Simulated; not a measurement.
# BH6O3P: a spread of methods and bases, part 2 of 2

Gaussian basis; the settings change from run to run. The steps go on from the part before.

### 6 SPW92/cc-pVTZ

in.yaml reads:

```yaml
crystal:
  periodic: [false, false, false]
  atoms:
    - {symbol: O, position_ang: [-0.434726, 0.078790, 1.751785]}
    - {symbol: B, position_ang: [0.201035, -1.096049, 1.456302]}
    - {symbol: O, position_ang: [0.398176, -1.964171, 2.487327]}
    - {symbol: O, position_ang: [0.643492, -1.442588, 0.202178]}
    - {symbol: P, position_ang: [-0.291095, 1.426479, -1.754206]}
    - {symbol: H, position_ang: [-0.544151, 0.646341, 0.986181]}
    - {symbol: H, position_ang: [0.848974, -2.757852, 2.192932]}
    - {symbol: H, position_ang: [0.463529, -0.771740, -0.464065]}
    - {symbol: H, position_ang: [-0.861202, 2.687674, -1.453809]}
    - {symbol: H, position_ang: [0.773929, 1.958430, -2.519493]}
    - {symbol: H, position_ang: [-1.132561, 1.177885, -2.864533]}
basis:
  gaussian: {orbitals: cc-pVTZ}
hamiltonian: {xc: {name: SPW92}}
```

The run is started by

```sh
$ dft run in.yaml --threads 4 --pin off --events-out ev --progress --plain --max-ram 10444MiB
```

Log:

```text
Functional definition: SPW92
  name "SPW92"
  cite "Dirac, Proc. Camb. Phil. Soc. 26, 376 (1930) doi:10.1017/S0305004100016108"
  cite "Slater, Phys. Rev. 81, 385 (1951) doi:10.1103/PhysRev.81.385"
  cite "Perdew & Wang, Phys. Rev. B 45, 13244 (1992) doi:10.1103/PhysRevB.45.13244"
  exchange = slater_x
  correlation = pw_c
1338 factors; their error is unknown
mean field evaluation 1: about -16111.0171 eV, gradient 9.3e1 eV
mean field evaluation 2: about -16062.1924 eV, gradient 1.8e2 eV
mean field evaluation 4: about -16123.9482 eV, gradient 1.8e1 eV
mean field evaluation 8: about -16124.4697 eV, gradient 1.7e-1 eV
mean field evaluation 16: about -16124.4384 eV, gradient 1.2e-4 eV
mean field -16124.43844202 eV, -592.5621832074 hartree, gradient 2.5e-5 eV, S^2 0.000000; 0 other end points of the search recorded, 0 dependent functions left out
reference -16124.43848639 eV, -592.5621848377 hartree; 25, 25 occupied and 213, 213 virtual orbitals, 1338 factors
Total energy: -16124.43848639 eV, -592.5621848377 hartree
```

Run time: 1.1 s. Hardware: 4 threads of Arm Neoverse V1, shared host; peak memory 0.26 GiB.

### 7 rPW86-PBE/6-31++G**

in.yaml, as its differences from that of step 6:

```diff
@@ -15,3 +15,4 @@
 basis:
-  gaussian: {orbitals: cc-pVTZ}
-hamiltonian: {xc: {name: SPW92}}
+  gaussian: {orbitals: "6-31++G**"}
+hamiltonian: {xc: {name: rPW86-PBE}}
+output: {forces: true}
```

Launched as before.

Log, shortened:

```text
Functional definition: rPW86-PBE
  name "rPW86-PBE"
  cite "Murray, Lee & Langreth, J. Chem. Theory Comput. 5, 2754 (2009) doi:10.1021/ct900365q"
  cite "Perdew, Burke & Ernzerhof, Phys. Rev. Lett. 77, 3865 (1996) doi:10.1103/PhysRevLett.77.3865"
  parent pbe
[...]
1265 factors; their error is unknown
[...]
mean field -16229.87311646 eV, -596.4368360268 hartree, gradient 3.8e-5 eV, S^2 0.000000; 0 other end points of the search recorded, 0 dependent functions left out
[...]
reference -16229.87330666 eV, -596.4368430165 hartree; 25, 25 occupied and 110, 110 virtual orbitals, 1265 factors
Total energy: -16229.87330666 eV, -596.4368430165 hartree
Atom 0 at    -0.434726     0.078790     1.751785 Å, force    -0.290841     0.282897     0.701693 eV/Å
Atom 1 at     0.201035    -1.096049     1.456302 Å, force    -0.006708     0.007478     0.014947 eV/Å
Atom 2 at     0.398176    -1.964171     2.487327 Å, force    -0.182513     0.030844     0.766652 eV/Å
Atom 3 at     0.643492    -1.442588     0.202178 Å, force     0.380098    -0.665485    -0.260649 eV/Å
Atom 4 at    -0.291095     1.426479    -1.754206 Å, force     0.063708    -0.284435     0.294177 eV/Å
Atom 5 at    -0.544151     0.646341     0.986181 Å, force    -0.094711     0.424380    -0.513041 eV/Å
Atom 6 at     0.848974    -2.757852     2.192932 Å, force     0.307015    -0.555627    -0.168778 eV/Å
Atom 7 at     0.463529    -0.771740    -0.464065 Å, force    -0.107898     0.454013    -0.517624 eV/Å
Atom 8 at    -0.861202     2.687674    -1.453809 Å, force    -0.112010     0.250360     0.052914 eV/Å
Atom 9 at     0.773929     1.958430    -2.519493 Å, force     0.209318     0.105012    -0.151275 eV/Å
Atom 10 at    -1.132561     1.177885    -2.864533 Å, force    -0.165457    -0.049437    -0.219016 eV/Å
Dipole moment:     0.000438     0.425367    -0.910980 e Å
```

It took 3.8 s on 4 threads of Arm Neoverse V1, shared host.

Largest force 0.811 eV/Å, dipole 4.83 D.

### 8 PBE-QIDH/6-31++G**

This run has multiplicity 3.

in.yaml, as its differences from that of step 7:

```diff
@@ -16,3 +16,3 @@
   gaussian: {orbitals: "6-31++G**"}
-hamiltonian: {xc: {name: rPW86-PBE}}
-output: {forces: true}
+magnetization: {spin_polarized: true, initial_magnetization: 2}
+hamiltonian: {xc: {name: PBE-QIDH}}
```

The command is unchanged.

Log, shortened:

```text
Functional definition: PBE-QIDH
  name "PBE-QIDH"
  cite "Brémond, Sancho-García, Pérez-Jiménez & Adamo, J. Chem. Phys. 141, 031101 (2014) doi:10.1063/1.4890314"
  cite "Perdew, Burke & Ernzerhof, Phys. Rev. Lett. 77, 3865 (1996) doi:10.1103/PhysRevLett.77.3865"
[...]
1199 factors; integrals over basis functions are off by at most 1.2e-3 eV
[...]
mean field -16177.69114628 eV, -594.5191839928 hartree, gradient 4.5e-6 eV, S^2 2.006935; 6 other end points of the search recorded, 0 dependent functions left out
9 core orbitals not correlated: weight in the atoms' cores, before any rotation towards them, 1.000 or more for the frozen orbitals, at most 0.000 for the correlated occupied ones
reference -16177.69117781 eV, -594.5191851514 hartree; 17, 15 occupied and 109, 111 virtual orbitals, 1199 factors
second order -23.03865114 eV of doubles, -0.00000000 eV of singles
Total energy: -16185.37072818 eV, -594.8014034225 hartree
```

It took 18 s on 4 threads of Arm Neoverse V1, shared host; peak memory 0.59 GiB.

⟨S²⟩ 2.007.

### 9 BLYP/pcseg-2

This run has a grid of angular degree 47.

in.yaml, as its differences from that of step 8:

```diff
@@ -15,4 +15,4 @@
 basis:
-  gaussian: {orbitals: "6-31++G**"}
-magnetization: {spin_polarized: true, initial_magnetization: 2}
-hamiltonian: {xc: {name: PBE-QIDH}}
+  gaussian: {orbitals: pcseg-2, final_grid: {core_spheres: 20, valence_spheres: 16, degree: 47}}
+hamiltonian: {xc: {name: BLYP}}
+output: {forces: true}
```

Same command.

Log, shortened:

```text
Functional definition: BLYP
  name "BLYP"
  cite "Becke, Phys. Rev. A 38, 3098 (1988) doi:10.1103/PhysRevA.38.3098"
  cite "Lee, Yang & Parr, Phys. Rev. B 37, 785 (1988) doi:10.1103/PhysRevB.37.785"
[...]
1216 factors; their error is unknown
[...]
mean field -16210.25357923 eV, -595.7158313321 hartree, gradient 1.8e-5 eV, S^2 0.000000; 0 other end points of the search recorded, 0 dependent functions left out
[...]
reference -16210.25401159 eV, -595.7158472211 hartree; 25, 25 occupied and 213, 213 virtual orbitals, 1216 factors
Total energy: -16210.25401159 eV, -595.7158472211 hartree
Atom 0 at    -0.434726     0.078790     1.751785 Å, force    -0.243169     0.271102     0.508054 eV/Å
Atom 1 at     0.201035    -1.096049     1.456302 Å, force    -0.003787    -0.001646     0.020567 eV/Å
Atom 2 at     0.398176    -1.964171     2.487327 Å, force    -0.115691    -0.035107     0.608404 eV/Å
Atom 3 at     0.643492    -1.442588     0.202178 Å, force     0.287244    -0.478864    -0.251387 eV/Å
Atom 4 at    -0.291095     1.426479    -1.754206 Å, force     0.033006    -0.145819     0.143623 eV/Å
Atom 5 at    -0.544151     0.646341     0.986181 Å, force    -0.082888     0.324540    -0.343781 eV/Å
Atom 6 at     0.848974    -2.757852     2.192932 Å, force     0.234029    -0.441164    -0.089568 eV/Å
Atom 7 at     0.463529    -0.771740    -0.464065 Å, force    -0.063118     0.300119    -0.379886 eV/Å
Atom 8 at    -0.861202     2.687674    -1.453809 Å, force    -0.071061     0.161508     0.028161 eV/Å
Atom 9 at     0.773929     1.958430    -2.519493 Å, force     0.130389     0.071186    -0.100748 eV/Å
Atom 10 at    -1.132561     1.177885    -2.864533 Å, force    -0.104954    -0.025854    -0.143438 eV/Å
Dipole moment:     0.003831     0.386057    -0.844009 e Å
```

It took 4.2 s on 4 threads of Arm Neoverse V1, shared host; peak memory 0.28 GiB.

Largest force 0.625 eV/Å, dipole 4.46 D.

### 10 B2PLYP/6-31G

in.yaml, as its differences from that of step 9:

```diff
@@ -15,4 +15,3 @@
 basis:
-  gaussian: {orbitals: pcseg-2, final_grid: {core_spheres: 20, valence_spheres: 16, degree: 47}}
-hamiltonian: {xc: {name: BLYP}}
-output: {forces: true}
+  gaussian: {orbitals: 6-31G}
+hamiltonian: {xc: {name: B2PLYP}}
```

The command is unchanged.

Log, shortened:

```text
Functional definition: B2PLYP
  name "B2PLYP"
  cite "Grimme, J. Chem. Phys. 124, 034108 (2006) doi:10.1063/1.2148954"
  cite "Becke, Phys. Rev. A 38, 3098 (1988) doi:10.1103/PhysRevA.38.3098"
  cite "Lee, Yang & Parr, Phys. Rev. B 37, 785 (1988) doi:10.1103/PhysRevB.37.785"
[...]
683 factors; integrals over basis functions are off by at most 2.3e-4 eV
[...]
mean field -16186.41794526 eV, -594.8398879401 hartree, gradient 1.0e-6 eV, S^2 0.000000; 0 other end points of the search recorded, 0 dependent functions left out
9 core orbitals not correlated: weight in the atoms' cores, before any rotation towards them, 1.000 or more for the frozen orbitals, at most 0.000 for the correlated occupied ones
reference -16186.41810206 eV, -594.8398937024 hartree; 16, 16 occupied and 36, 36 virtual orbitals, 683 factors
second order -16.34076104 eV of doubles, -0.00000000 eV of singles
Total energy: -16190.83010754 eV, -595.0020319133 hartree
```

Run time: 0.85 s. Hardware: 4 threads of Arm Neoverse V1, shared host.

### 11 All runs side by side

```tsv
level	charge	multiplicity	geometry	functions	energy (eV)	time
CAM-B3LYP/6-31G*	0	1	relaxed	91	-16204.470	1 s
SPW92/def2-TZVPP	0	1	shaken	250	-16113.050	13 s
HSE06/6-31G*	0	1	shaken	91	-16187.143	1.4 s
PBE/aug-cc-pVTZ	0	1	shaken	372	-16198.864	44 s
SPW92/cc-pVTZ	0	1	relaxed	238	-16124.438	1.1 s
rPW86-PBE/6-31++G**	0	1	relaxed	135	-16229.873	3.8 s
PBE-QIDH/6-31++G**	0	3	relaxed	135	-16185.371	18 s
BLYP/pcseg-2	0	1	relaxed	238	-16210.254	4.2 s
B2PLYP/6-31G	0	1	relaxed	61	-16190.830	0.85 s
```

### 12 Results

The summary covers parts 1 to 2.

| quantity | value |
| --- | --- |
| runs | 9 |
| quickest | B2PLYP/6-31G, 0.85 s |
| slowest | PBE/aug-cc-pVTZ, 44 s |
| spread of total energies, same state and geometry | 105.4 eV |
| dipole, same state and geometry | 4.46 to 4.83 D |

PBE/aug-cc-pVTZ took 52 times as long as B2PLYP/6-31G. The jobs differ in tasks and options as well as level. The totals spread over 105 eV; they can't be compared across methods or bases. At the PBE0-D4/def2-TZVP geometry and in the same state, runs without warnings or point charges leave forces up to 0.81 eV/Å (rPW86-PBE/6-31++G**), against 40.2 eV/Å where the atoms were moved.
